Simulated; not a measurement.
# Al3GaN4: substituted relatives, part 3 of 3

Aim: put other elements on the sites of Al3GaN4 (Ga → Y), relax each crystal within the symmetry of the start, and see how size, gap and stability follow.

DFT r2SCAN, scalar-relativistic, plane waves, PAW. The steps go on from the part before.

## Step 5: Full relaxation (YAl3N4)

Input file input.yaml:

```yaml
crystal:
  lattice:
    - [5.1619124798, 0.0, -0.044049732]
    - [0.0, 3.2602827962, 0.0]
    - [-0.0507464569, 0.0, 5.7729662993]
  atoms:
    - { symbol: Al, position: [0.5084902717, 0.5, 0.1641996543] }
    - { symbol: Al, position: [-0.0054547962, 0.5, 0.8467568695] }
    - { symbol: Al, position: [-0.0006696615, 0.0, 0.3227330607] }
    - { symbol: "Y", position: [0.5118233721, 0.0, 0.6620907193] }
    - { symbol: "N", position: [0.0648518485, 0.0, 0.6654279964] }
    - { symbol: "N", position: [0.1318651006, 0.5, 0.1708348775] }
    - { symbol: "N", position: [0.6383964932, 0.5, 0.8722530846] }
    - { symbol: "N", position: [0.6342963714, 0.0, 0.2957047378] }
basis:
  ecutwfc: 500
kpoints:
  mp_grid: { grid: [6, 8, 4] }
hamiltonian:
  xc: r2scan
scf:
  occupations: { method: gaussian, width: 0.02 }
output:
  forces: true
  stress: true
  eigenvalues: true
relax:
  adjacent_minimum: "off"
  f_tol: 0.01
  max_steps: 60
  cell: { stress_tol: 0.1 }
```

Launch:

```sh
dft run input.yaml --threads 2 --pin off --max-ram 5120MiB --backend cpu --events-out ev --progress --plain --runs-dir out
```

The program printed:

```text
Warning: RAYON_NUM_THREADS=2 ignored (pool sized by the plan → 2); use --threads N
Engine: dft, aarch64-unknown-linux-gnu
Pseudopotentials: kind: paw
Pseudopotential: Al, paw, valence charge 3, recommended cutoff 500 eV (meta_gga), Al.paw
Pseudopotential: Y, paw, valence charge 11, recommended cutoff 500 eV (meta_gga), Y.paw
Pseudopotential: N, paw, valence charge 5, recommended cutoff 500 eV (meta_gga), N.paw
Functional definition: r2SCAN
  parameter k0 = 0.174
  parameter k1 = 0.065
  parameter a1 = 4.9479
  exchange = r2scan_x(k0 = k0, k1 = k1, a1 = a1)
  correlation = r2scan_c
Crystal: 8 atoms, lattice volume = 97.148 Å³
Basis set: ecut = 500 eV, 2451 PW (Γ), exchange–correlation on 160×96×180 points (64 copies of the dense FFT grid, shifted against one another)
Bands: 28, of which v1, the nominal top of the filled ones, is band 20 counted from 1 (19 counted from 0)
Symmetry: 2 space group operations
Space group: Pm (ITA 6), of the structure as read, at distance tolerance 4.6e-5 Å
k-points: 70 of 192 (time reversal used)
Non-local potential: Al, projectors of the file, l = 0: 2, l = 1: 2, l = 2: 1
Non-local potential: Y, projectors of the file, l = 0: 3, l = 1: 2, l = 2: 2, l = 3: 1
Non-local potential: N, projectors of the file, l = 0: 2, l = 1: 2, l = 2: 1
PAW form: soft (Blöchl's): semilocal exchange-correlation on the pseudo side does not see the compensation charge
PAW frozen core: Al, regenerated for the run's functional (the file was generated under x = pbe(κ = 0.804, μ = 0.2195149727645171), c = pbe(β = 0.06672455060314922))
PAW frozen core: Y, regenerated for the run's functional (the file was generated under x = pbe(κ = 0.804, μ = 0.2195149727645171), c = pbe(β = 0.06672455060314922))
PAW frozen core: N, regenerated for the run's functional (the file was generated under x = pbe(κ = 0.804, μ = 0.2195149727645171), c = pbe(β = 0.06672455060314922))
PAW one-centre angular grid: Al, 302 points (default); XC on 160 Gauss nodes
PAW one-centre angular grid: Y, 590 points (default); XC on 160 Gauss nodes
PAW one-centre angular grid: N, 302 points (default); XC on 160 Gauss nodes
Initial density: superposition of atomic densities (neutral atoms: chi_scale 0, normalization atom), corrected by the library's trained network
Initial wavefunctions: pseudopotential atomic-orbital guess
Functional: x = r2scan, c = r2scan; τ floored in thin density (d = 2e-4 eV/Å³)
SCF iter   1: F=—  HF=-7031.852501 eV  |F-HF|=—  |Δ(HF+E_count)|=         —  Δρ=8.06e-3  dr2=7.75e-2  dr2_τ=5.50e-1  ethr=1.77e-3  ⟨swp⟩=6.8  Hψ=10155  notcnv=0  defer=3
preconditioner: auto → Resta (q_TF=auto, 2.353 Å⁻¹)  ε∞=3.6  [insulator: Δε(μ)=2.769 eV  Ē_g=14.371 eV  σ=0.020 eV  W_gap=1.00  n_scr=20 (ndim 8)  ℏωp=23.2 eV  f_vac=0.000  D(μ)=0.00/eV (n_scr^D=0)  ε∞_Penn≈3.6]
SCF iter   2: F=—  HF=-7032.107516 eV  |F-HF|=—  |Δ(HF+E_count)|=   2.55e-1  Δρ=5.11e-3  dr2=1.83e-2  dr2_τ=1.16e-3  ethr=1.94e-4  ⟨swp⟩=3.0  Hψ=4365  notcnv=0  defer=191
SCF iter   3: F=—  HF=-7032.105596 eV  |F-HF|=—  |Δ(HF+E_count)|=   1.92e-3  Δρ=1.25e-3  dr2=1.11e-3  dr2_τ=2.31e-4  ethr=4.59e-5  ⟨swp⟩=2.5  Hψ=3148  notcnv=0  defer=191
SCF iter   4: F=—  HF=-7032.105569 eV  |F-HF|=—  |Δ(HF+E_count)|=   2.72e-5  Δρ=5.60e-4  dr2=3.17e-4  dr2_τ=6.92e-5  ethr=2.79e-6  ⟨swp⟩=2.0  Hψ=3048  notcnv=0  defer=191
SCF iter   5: F=—  HF=-7032.105509 eV  |F-HF|=—  |Δ(HF+E_count)|=   5.98e-5  Δρ=1.25e-4  dr2=1.23e-5  dr2_τ=9.42e-7  ethr=7.91e-7  ⟨swp⟩=2.0  Hψ=2835  notcnv=0  defer=191
SCF iter   6: F=—  HF=-7032.105515 eV  |F-HF|=—  |Δ(HF+E_count)|=   5.55e-6  Δρ=3.47e-5  dr2=9.88e-7  dr2_τ=9.48e-8  ethr=3.09e-8  ⟨swp⟩=2.0  Hψ=2810  notcnv=0  defer=191
SCF iter   7: F=—  HF=-7032.105515 eV  |F-HF|=—  |Δ(HF+E_count)|=   3.83e-8  Δρ=1.24e-5  dr2=1.31e-7  dr2_τ=1.70e-8  ethr=2.47e-9  ⟨swp⟩=2.0  Hψ=2804  notcnv=0  defer=191
SCF iter   8: F=-7032.105515 eV  HF=-7032.105515 eV  |F-HF|=6.18e-9  |Δ(HF+E_count)|=   1.54e-8  Δρ=3.72e-6  dr2=1.42e-8  dr2_τ=1.63e-9  ethr=2.50e-10  ⟨swp⟩=10.2  Hψ=8154  notcnv=0
SCF 1 converged in 8 iterations: F = -7032.105515 eV  dr2 = 1.42e-8
relax step   1: F+E_penalty+E_count = -7032.10551485 eV  Δ(F+E_penalty+E_count) = +0.000e0 eV  max|allowed force component| = 2.225e-2 eV/Å  Δτ_max = 0.0000 Å  P = -0.104 GPa  Ω = 97.148 Å³  (8 SCF iters, dr2 threshold 1.00e-7 eV, accepted)
Crystal: 8 atoms, lattice volume = 97.107 Å³
Initial density: handed on by an earlier stage of this run
Initial wavefunctions: those handed on with the density
iter 1 solved again at ethr=1.58e-7 eV; its pass at ethr=3.10e-3 eV (dr2=6.31e-5 eV) is discarded
SCF iter   1: F=—  HF=-7032.105512 eV  |F-HF|=—  |Δ(HF+E_count)|=         —  Δρ=2.48e-4  dr2=6.25e-5  dr2_τ=2.85e-4  ethr=1.58e-7  ⟨swp⟩=2.0  Hψ=10617  notcnv=0
preconditioner: auto → Resta (q_TF=auto, 2.353 Å⁻¹)  ε∞=3.6  [insulator: Δε(μ)=2.771 eV  Ē_g=14.299 eV  σ=0.020 eV  W_gap=1.00  n_scr=20 (ndim 8)  ℏωp=23.2 eV  f_vac=0.000  D(μ)=0.00/eV (n_scr^D=0)  ε∞_Penn≈3.6]
SCF iter   2: F=—  HF=-7032.105587 eV  |F-HF|=—  |Δ(HF+E_count)|=   7.46e-5  Δρ=1.18e-4  dr2=1.03e-5  dr2_τ=1.23e-6  ethr=1.56e-7  ⟨swp⟩=2.0  Hψ=3360  notcnv=0
SCF iter   3: F=—  HF=-7032.105586 eV  |F-HF|=—  |Δ(HF+E_count)|=   7.69e-7  Δρ=4.18e-5  dr2=1.47e-6  dr2_τ=2.12e-7  ethr=2.58e-8  ⟨swp⟩=2.9  Hψ=3277  notcnv=0
SCF iter   4: F=—  HF=-7032.105586 eV  |F-HF|=—  |Δ(HF+E_count)|=   1.56e-7  Δρ=1.06e-5  dr2=9.42e-8  dr2_τ=8.67e-9  ethr=3.68e-9  ⟨swp⟩=2.5  Hψ=2909  notcnv=0
SCF iter   5: F=-7032.105586 eV  HF=-7032.105586 eV  |F-HF|=4.56e-9  |Δ(HF+E_count)|=   3.94e-8  Δρ=3.44e-6  dr2=1.05e-8  dr2_τ=2.03e-9  ethr=1.59e-10  ⟨swp⟩=4.6  Hψ=6684  notcnv=0
SCF 2 converged in 5 iterations: F = -7032.105586 eV  dr2 = 1.05e-8
relax step   2: F+E_penalty+E_count = -7032.10558625 eV  Δ(F+E_penalty+E_count) = -7.140e-5 eV  max|allowed force component| = 9.983e-3 eV/Å  Δτ_max = 0.0021 Å  P = -0.003 GPa  Ω = 97.107 Å³  energy of the carried Pulay correction = +1.134e-5 eV  (5 SCF iters, dr2 threshold 6.36e-8 eV, accepted)
Initial wavefunctions: pseudopotential atomic-orbital guess (no wavefunctions were taken with the density)
iter 1 solved again at ethr=7.43e-8 eV; its pass at ethr=3.10e-3 eV (dr2=2.97e-5 eV) is discarded
SCF iter   1: F=—  HF=-7032.105577 eV  |F-HF|=—  |Δ(HF+E_count)|=         —  Δρ=3.69e-6  dr2=9.90e-9  dr2_τ=2.99e-9  ethr=7.43e-8  ⟨swp⟩=3.0  Hψ=15766  notcnv=0
preconditioner: auto → Resta (q_TF=auto, 2.353 Å⁻¹)  ε∞=3.6  [insulator: Δε(μ)=2.769 eV  Ē_g=14.299 eV  σ=0.020 eV  W_gap=1.00  n_scr=20 (ndim 8)  ℏωp=23.2 eV  f_vac=0.000  D(μ)=0.00/eV (n_scr^D=0)  ε∞_Penn≈3.6]
SCF iter   2: F=—  HF=-7032.105576 eV  |F-HF|=—  |Δ(HF+E_count)|=   6.65e-7  Δρ=1.51e-6  dr2=1.39e-9  dr2_τ=3.29e-10  ethr=2.48e-11  ⟨swp⟩=2.0  Hψ=3365  notcnv=0
SCF iter   3: F=—  HF=-7032.105576 eV  |F-HF|=—  |Δ(HF+E_count)|=  7.63e-10  Δρ=8.00e-7  dr2=4.62e-10  dr2_τ=3.24e-11  ethr=1.00e-12  ⟨swp⟩=5.5  Hψ=7129  notcnv=0
SCF iter   4: F=-7032.105576 eV  HF=-7032.105576 eV  |F-HF|=1.82e-11  |Δ(HF+E_count)|=  3.71e-10  Δρ=2.05e-7  dr2=3.78e-11  dr2_τ=8.83e-12  ethr=1.00e-12  ⟨swp⟩=4.0  Hψ=6007  notcnv=0
SCF 3 converged in 4 iterations: F = -7032.105576 eV  dr2 = 3.78e-11
relax step   3: F+E_penalty+E_count = -7032.10557588 eV  Δ(F+E_penalty+E_count) = +1.037e-5 eV  max|allowed force component| = 9.983e-3 eV/Å  Δτ_max = 0.0000 Å  P = -0.003 GPa  Ω = 97.107 Å³  stress off target by 4.22e-2 GPa  SCF on the basis re-selected at this cell (its energy is not comparable with the rows above)  (4 SCF iters)
basis re-selected at this cell: Δ(F+E_penalty+E_count) = +1.037e-5 eV, ΔP = -0.000 GPa vs the last step (what re-selecting the basis moved, of the pressure what is left beyond the Pulay correction that the steps carried, after the strain that the cell walked since its last selection, with what the two solves' SCF thresholds leave and, on support functions, any second-order correction that the steps lacked; it is no measure of the basis error at this ecutwfc). This SCF's stress stands 4.22e-2 GPa from its target on what of the cell is left free (relax.cell.stress_tol is 1.00e-1 GPa) and its largest allowed force component is 9.98e-3 eV/Å (relax.f_tol is 1.00e-2 eV/Å): within both
SCF converged after 4 iterations
Free energy (F): -7032.105576 eV
Harris-Foulkes:  -7032.105576 eV  (|F-HF|=1.82e-11)
Internal energy: -7032.105576 eV  (E = F + TS)
E sigma→0 (E₀):  -7032.105576 eV
Fermi energy:    9.613568 eV
--- Per-component energies (eV) ---
  E_band       = -60.452514
  E_kinetic    = 919.499508
  E_local      = -1559.219945  (includes V_loc(G=0)·N_el)
  E_nonlocal   = 256.826827
  E_hartree    = 545.964035
  E_xc         = -526.046532
  E_vxc        = -667.196076  (∫ρ·V_xc dr)
  E_paw        = -4777.003203  (= ΣΔE_a)
  E_vpaw       = -138.824218  (= ΣTr[D̂ρ^β])
  E_aug_tail   = 0.000078  (compensation charges beyond the density's cutoff)
  E_vtau       = 36.533179  (kinetic-family band-sum trace: ∫τ·v_τ [+ j·A + Jᵃ·Aᵃ] dr)
  E_ewald      = -1891.673807
  E_core_change = -0.452536  (= ΣΔE_core)
  E_smearing   = -0.000000  (= −TS)
  E_closure    = -0.000000  (closes the sum)
  Σ components = -7032.105576   (vs F -7032.105576, Δ=0.00e0)
--- Forces (eV/Å), atoms counted from 1 ---
  atom   1  Al    -0.00916975     0.00000000     0.00126535
  atom   2  Al     0.00770060    -0.00000000     0.00187349
  atom   3  Al     0.00769721     0.00000000    -0.00276626
  atom   4  Y     -0.00676446     0.00000000    -0.00005422
  atom   5  N     -0.00590744     0.00000000     0.00807007
  atom   6  N      0.00026589    -0.00000000    -0.00998269
  atom   7  N     -0.00299691     0.00000000     0.00481256
  atom   8  N      0.00890701    -0.00000000    -0.00321600
  max |Σ_I F_I| component: 2.68e-4 eV/Å
--- Stress (GPa, compression-positive) ---
       -0.037566       0.000000      -0.017540
        0.000000       0.002361       0.000000
       -0.017600       0.000000       0.024722
  P = ⅓ Tr σ = -0.0035 GPa (-0.035 kbar)
--- Band table (eV; the first three rows and the last of 70) ---
  k-point 0: bands = ["-33.2802", "-13.1737", "-12.9278", "-12.5802", "-7.4598", "-5.8792", "-5.6370", "-4.7631", "2.5124", "2.7767", "4.4457", "4.9196", "5.6900", "6.4288", "6.5418", "6.9449", "6.9500", "7.0735", "7.1213", "7.4191", "10.9981", "12.2976", "12.5323", "14.5373", "14.7344", "14.9632", "16.0432", "17.1959"]
  k-point 1: bands = ["-33.2802", "-13.1880", "-12.9281", "-12.5801", "-7.2716", "-6.0970", "-5.5597", "-4.8439", "2.4751", "3.2993", "4.3138", "4.7894", "5.6239", "6.0279", "6.4839", "6.5874", "6.9526", "7.1492", "7.2226", "7.5385", "11.6722", "12.5584", "12.9018", "14.6101", "14.6633", "14.8494", "15.6892", "16.7463"]
  k-point 2: bands = ["-33.2801", "-13.2022", "-12.9283", "-12.5800", "-6.9618", "-6.4453", "-5.4299", "-4.9674", "2.5021", "3.9327", "4.5547", "4.6876", "4.8155", "5.5565", "6.5152", "6.5161", "6.8471", "7.2233", "7.3986", "7.6471", "12.3873", "12.6826", "13.9135", "14.0846", "14.6783", "14.6947", "15.3820", "16.0308"]
  k-point 69: bands = ["-33.1878", "-13.7516", "-12.8855", "-12.8473", "-5.9199", "-5.4055", "-5.1889", "-5.1745", "1.9427", "2.2184", "2.9697", "4.5762", "5.6520", "5.7800", "5.8026", "6.0165", "6.0387", "6.6450", "6.7423", "8.2290", "12.4876", "12.7292", "12.8205", "12.9984", "13.8211", "16.3520", "16.4821", "17.3158"]
--- Relaxed structure (2 steps of the walk, 2 accepted, 1 SCFs on fresh bases) ---
  F+E_penalty+E_count = -7032.10557588 eV   max|allowed force component| = 9.983e-3 eV/Å   (the final SCF, on the basis selected at the relaxed cell)
  cell:  # Å, volume = 97.1072 Å³
    - [5.161364650643998, -2.876061516473999e-19, -0.04145845771503512]
    - [-1.806809586326711e-19, 3.2603381858320524, 1.1391881042758037e-19]
    - [-0.04785960636772606, 2.045277706313931e-19, 5.771025998774757]
  atoms:
    - { symbol: Al, position: [0.5084289253759942, 0.49999999999999994, 0.16431423989074564] }
    - { symbol: Al, position: [-0.005367941909872552, 0.49999999999999994, 0.8466844257316734] }
    - { symbol: Al, position: [-0.0008810438464547099, 3.3094890917520983e-20, 0.3225631001621068] }
    - { symbol: Y, position: [0.5120663905499453, -5.612532338655057e-20, 0.6623780728024283] }
    - { symbol: N, position: [0.06499974028767316, 2.2363609463333116e-20, 0.6653153653013129] }
    - { symbol: N, position: [0.13184026020223233, 0.49999999999999994, 0.17071695612675158] }
    - { symbol: N, position: [0.6383932556748453, 0.49999999999999994, 0.8721902876245591] }
    - { symbol: N, position: [0.6341194134656369, -2.6571614414311244e-20, 0.2958385524604224] }
```

Run time: 54 s. Hardware: 2 threads of Arm Neoverse V2, shared host; peak memory 0.61 GiB.

Relaxation path:

| step | E - E(step 1) (eV/cell) | largest force component (eV/Å) | pressure (GPa) | volume (Å³) |
| --- | --- | --- | --- | --- |
| 1 | 0.0000 | 0.0222 | -0.10 | 97.15 |
| 2 | -0.0001 | 0.0100 | 0.00 | 97.11 |
| 3 | -0.0001 | 0.0100 | 0.00 | 97.11 |

Step 1 is the start. Step 3 repeats the geometry before it on a plane-wave basis chosen anew for that cell, so its energy need not be comparable with the rows above.

|  | before | after | change |
| --- | --- | --- | --- |
| a (Å) | 5.162 | 5.162 | 0.0 % |
| b (Å) | 3.260 | 3.260 | 0.0 % |
| c (Å) | 5.773 | 5.771 | 0.0 % |
| β (°) | 90.99 | 90.94 | -0.1 % |
| volume (Å³/atom) | 12.14 | 12.14 | 0.0 % |
| shortest distance (Å) | 1.825 | 1.825 | 0.0 % |
| space group (0.01 Å) | Pm | Pm | same |

The run keeps the 2 symmetry operations of the start, so it could not have lowered the symmetry.

## Step 6: The gap over the whole zone (YAl3N4)

Input file input.yaml:

```yaml
crystal:
  lattice:
    - [5.1613646506, 0.0, -0.0414584577]
    - [0.0, 3.2603381858, 0.0]
    - [-0.0478596064, 0.0, 5.7710259988]
  atoms:
    - { symbol: Al, position: [0.5084289254, 0.5, 0.1643142399] }
    - { symbol: Al, position: [-0.0053679419, 0.5, 0.8466844257] }
    - { symbol: Al, position: [-0.0008810438, 0.0, 0.3225631002] }
    - { symbol: "Y", position: [0.5120663905, 0.0, 0.6623780728] }
    - { symbol: "N", position: [0.0649997403, 0.0, 0.6653153653] }
    - { symbol: "N", position: [0.1318402602, 0.5, 0.1707169561] }
    - { symbol: "N", position: [0.6383932557, 0.5, 0.8721902876] }
    - { symbol: "N", position: [0.6341194135, 0.0, 0.2958385525] }
basis:
  ecutwfc: 500
kpoints:
  mp_grid: { grid: [6, 8, 4] }
  band_path: { path: [VBM, CBM], npoints: 2 }
hamiltonian:
  xc: r2scan
scf:
  occupations: { method: gaussian, width: 0.02 }
output:
  forces: true
  stress: true
  eigenvalues: true
checkpoint:
  read: start.run
  write: ck
  compress: false
  write_wavefunctions: false
  write_every: 100000
```

Launch:

```sh
dft run input.yaml --threads 2 --pin off --max-ram 5120MiB --backend cpu --events-out ev --progress --plain --runs-dir out
```

The program printed:

```text
Warning: RAYON_NUM_THREADS=2 ignored (pool sized by the plan → 2); use --threads N
[... 11 set-up lines as earlier in the session ...]
Crystal: 8 atoms, lattice volume = 97.107 Å³
Basis set: ecut = 500 eV, 2451 PW (Γ), exchange–correlation on 160×96×180 points (64 copies of the dense FFT grid, shifted against one another)
Bands: 28, of which v1, the nominal top of the filled ones, is band 20 counted from 1 (19 counted from 0)
[... 2 set-up lines as earlier in the session ...]
k-points: 70 of 192 (time reversal used)
[... 10 set-up lines as earlier in the session ...]
Initial density: read from a saved state, or passed on in memory by an earlier SCF of this step, an earlier step, the calling program or the single point that the run made first
[... 2 set-up lines as earlier in the session ...]
iter 1 solved again at ethr=7.43e-8 eV; its pass at ethr=3.10e-3 eV (dr2=2.97e-5 eV) is discarded
SCF iter   1: F=—  HF=-7032.105576 eV  |F-HF|=—  |Δ(HF+E_count)|=         —  Δρ=3.42e-7  dr2=5.88e-11  dr2_τ=2.09e-11  ethr=7.43e-8  ⟨swp⟩=3.0  Hψ=15766  notcnv=0
eigensolver tolerance schedule: the retry pair's looser diagonalisation over-reported the residual by 505901.23 of it (diagonalisation noise at an unbounded share of the residual, at the tolerance the schedule requests for it); recorded, not acted on — ethr = c·dr2/N_el stays at c = 1.0e-1
preconditioner: auto → Resta (q_TF=auto, 2.353 Å⁻¹)  ε∞=3.6  [insulator: Δε(μ)=2.769 eV  Ē_g=14.299 eV  σ=0.020 eV  W_gap=1.00  n_scr=20 (ndim 8)  ℏωp=23.2 eV  f_vac=0.000  D(μ)=0.00/eV (n_scr^D=0)  ε∞_Penn≈3.6]
SCF iter   2: F=-7032.105576 eV  HF=-7032.105576 eV  |F-HF|=3.00e-11  |Δ(HF+E_count)|=   2.26e-8  Δρ=2.41e-7  dr2=4.91e-11  dr2_τ=1.88e-11  ethr=1.00e-12  ⟨swp⟩=6.5  Hψ=7034  notcnv=0
SCF 1 converged in 2 iterations: F = -7032.105576 eV  dr2 = 4.91e-11
NSCF: frozen V_eff on 80 k-points
NSCF: frozen V_eff on 80 k-points
NSCF: frozen V_eff on 61 k-points
NSCF: frozen V_eff on 14 k-points
NSCF: frozen V_eff on 14 k-points
NSCF: frozen V_eff on 14 k-points
NSCF: frozen V_eff on 14 k-points
NSCF: frozen V_eff on 7 k-points
NSCF: frozen V_eff on 3 k-points
SCF converged after 2 iterations
Free energy (F): -7032.105576 eV
Harris-Foulkes:  -7032.105576 eV  (|F-HF|=3.00e-11)
Internal energy: -7032.105576 eV  (E = F + TS)
E sigma→0 (E₀):  -7032.105576 eV
Fermi energy:    9.613569 eV
--- Per-component energies (eV) ---
  E_band       = -60.452476
  E_kinetic    = 919.499476
  E_local      = -1559.219868  (includes V_loc(G=0)·N_el)
  E_nonlocal   = 256.826812
  E_hartree    = 545.963991
  E_xc         = -526.046527
  E_vxc        = -667.196067  (∫ρ·V_xc dr)
  E_paw        = -4777.003195  (= ΣΔE_a)
  E_vpaw       = -138.824211  (= ΣTr[D̂ρ^β])
  E_aug_tail   = 0.000078  (compensation charges beyond the density's cutoff)
  E_vtau       = 36.533177  (kinetic-family band-sum trace: ∫τ·v_τ [+ j·A + Jᵃ·Aᵃ] dr)
  E_ewald      = -1891.673807
  E_core_change = -0.452536  (= ΣΔE_core)
  E_smearing   = -0.000000  (= −TS)
  E_closure    = -0.000000  (closes the sum)
  Σ components = -7032.105576   (vs F -7032.105576, Δ=0.00e0)
--- Forces (eV/Å), atoms counted from 1 ---
  atom   1  Al    -0.00917173     0.00000000     0.00126473
  atom   2  Al     0.00770086    -0.00000000     0.00187504
  atom   3  Al     0.00769878     0.00000000    -0.00276761
  atom   4  Y     -0.00676395     0.00000000    -0.00005326
  atom   5  N     -0.00590731     0.00000000     0.00807013
  atom   6  N      0.00026627    -0.00000000    -0.00998318
  atom   7  N     -0.00299756     0.00000000     0.00481204
  atom   8  N      0.00890660    -0.00000000    -0.00321607
  max |Σ_I F_I| component: 2.68e-4 eV/Å
--- Stress (GPa, compression-positive) ---
       -0.037564       0.000000      -0.017537
        0.000000       0.002372       0.000000
       -0.017597       0.000000       0.024729
  P = ⅓ Tr σ = -0.0035 GPa (-0.035 kbar)
--- Band table (eV; the first three rows and the last of 70) ---
  k-point 0: bands = ["-33.2802", "-13.1737", "-12.9278", "-12.5802", "-7.4598", "-5.8792", "-5.6370", "-4.7631", "2.5124", "2.7767", "4.4457", "4.9196", "5.6900", "6.4288", "6.5418", "6.9449", "6.9500", "7.0735", "7.1213", "7.4191", "10.9981", "12.2976", "12.5323", "14.5373", "14.7344", "14.9632", "16.0432", "17.1959"]
  k-point 1: bands = ["-33.2802", "-13.1880", "-12.9281", "-12.5801", "-7.2716", "-6.0970", "-5.5597", "-4.8439", "2.4751", "3.2993", "4.3138", "4.7894", "5.6239", "6.0279", "6.4839", "6.5874", "6.9526", "7.1492", "7.2226", "7.5385", "11.6722", "12.5584", "12.9018", "14.6101", "14.6633", "14.8494", "15.6892", "16.7463"]
  k-point 2: bands = ["-33.2801", "-13.2022", "-12.9283", "-12.5800", "-6.9618", "-6.4453", "-5.4299", "-4.9674", "2.5021", "3.9327", "4.5547", "4.6876", "4.8155", "5.5565", "6.5152", "6.5161", "6.8471", "7.2233", "7.3986", "7.6471", "12.3873", "12.6826", "13.9135", "14.0846", "14.6783", "14.6947", "15.3820", "16.0308"]
  k-point 69: bands = ["-33.1878", "-13.7516", "-12.8855", "-12.8473", "-5.9199", "-5.4055", "-5.1889", "-5.1745", "1.9427", "2.2184", "2.9698", "4.5762", "5.6520", "5.7800", "5.8026", "6.0165", "6.0387", "6.6450", "6.7423", "8.2290", "12.4876", "12.7292", "12.8205", "12.9984", "13.8211", "16.3520", "16.4821", "17.3158"]
```

Wall time 39 s (2 threads of Arm Neoverse V2, shared host); peak memory 0.57 GiB.

start.run is the saved state of the run that this one goes on from.

bands.tsv puts the valence top at k = (0.500, 0.500, 0.500) and the conduction bottom at (0.000, 0.000, 0.000) (fractions of the reciprocal vectors), 2.769 eV apart.

## Step 7: The crystals compared

Lengths are those of the vectors of the cell that was run:

```csv
swap,formula,volume (Å³/atom),a (Å),b (Å),c (Å),gap (eV),space group
none,Al3GaN4,10.65,5.038,3.125,5.410,4.15 d,Pm (6)
Ga → Y,YAl3N4,12.14,5.162,3.260,5.771,2.77 i,Pm (6)
```

Lengths are those of the computed cell. Gaps are Kohn-Sham gaps over the whole zone (d direct, i indirect).

## Step 8: Summary of results

This closing draws on all 3 parts.

```
       quantity                       value
Ga → Y (YAl3N4)  12.14 Å³/atom, gap 2.77 eV
```

The volume per atom moves by +14.0 % with Ga → Y. Both keep a gap; it moves in YAl3N4, from 4.15 to 2.77 eV.
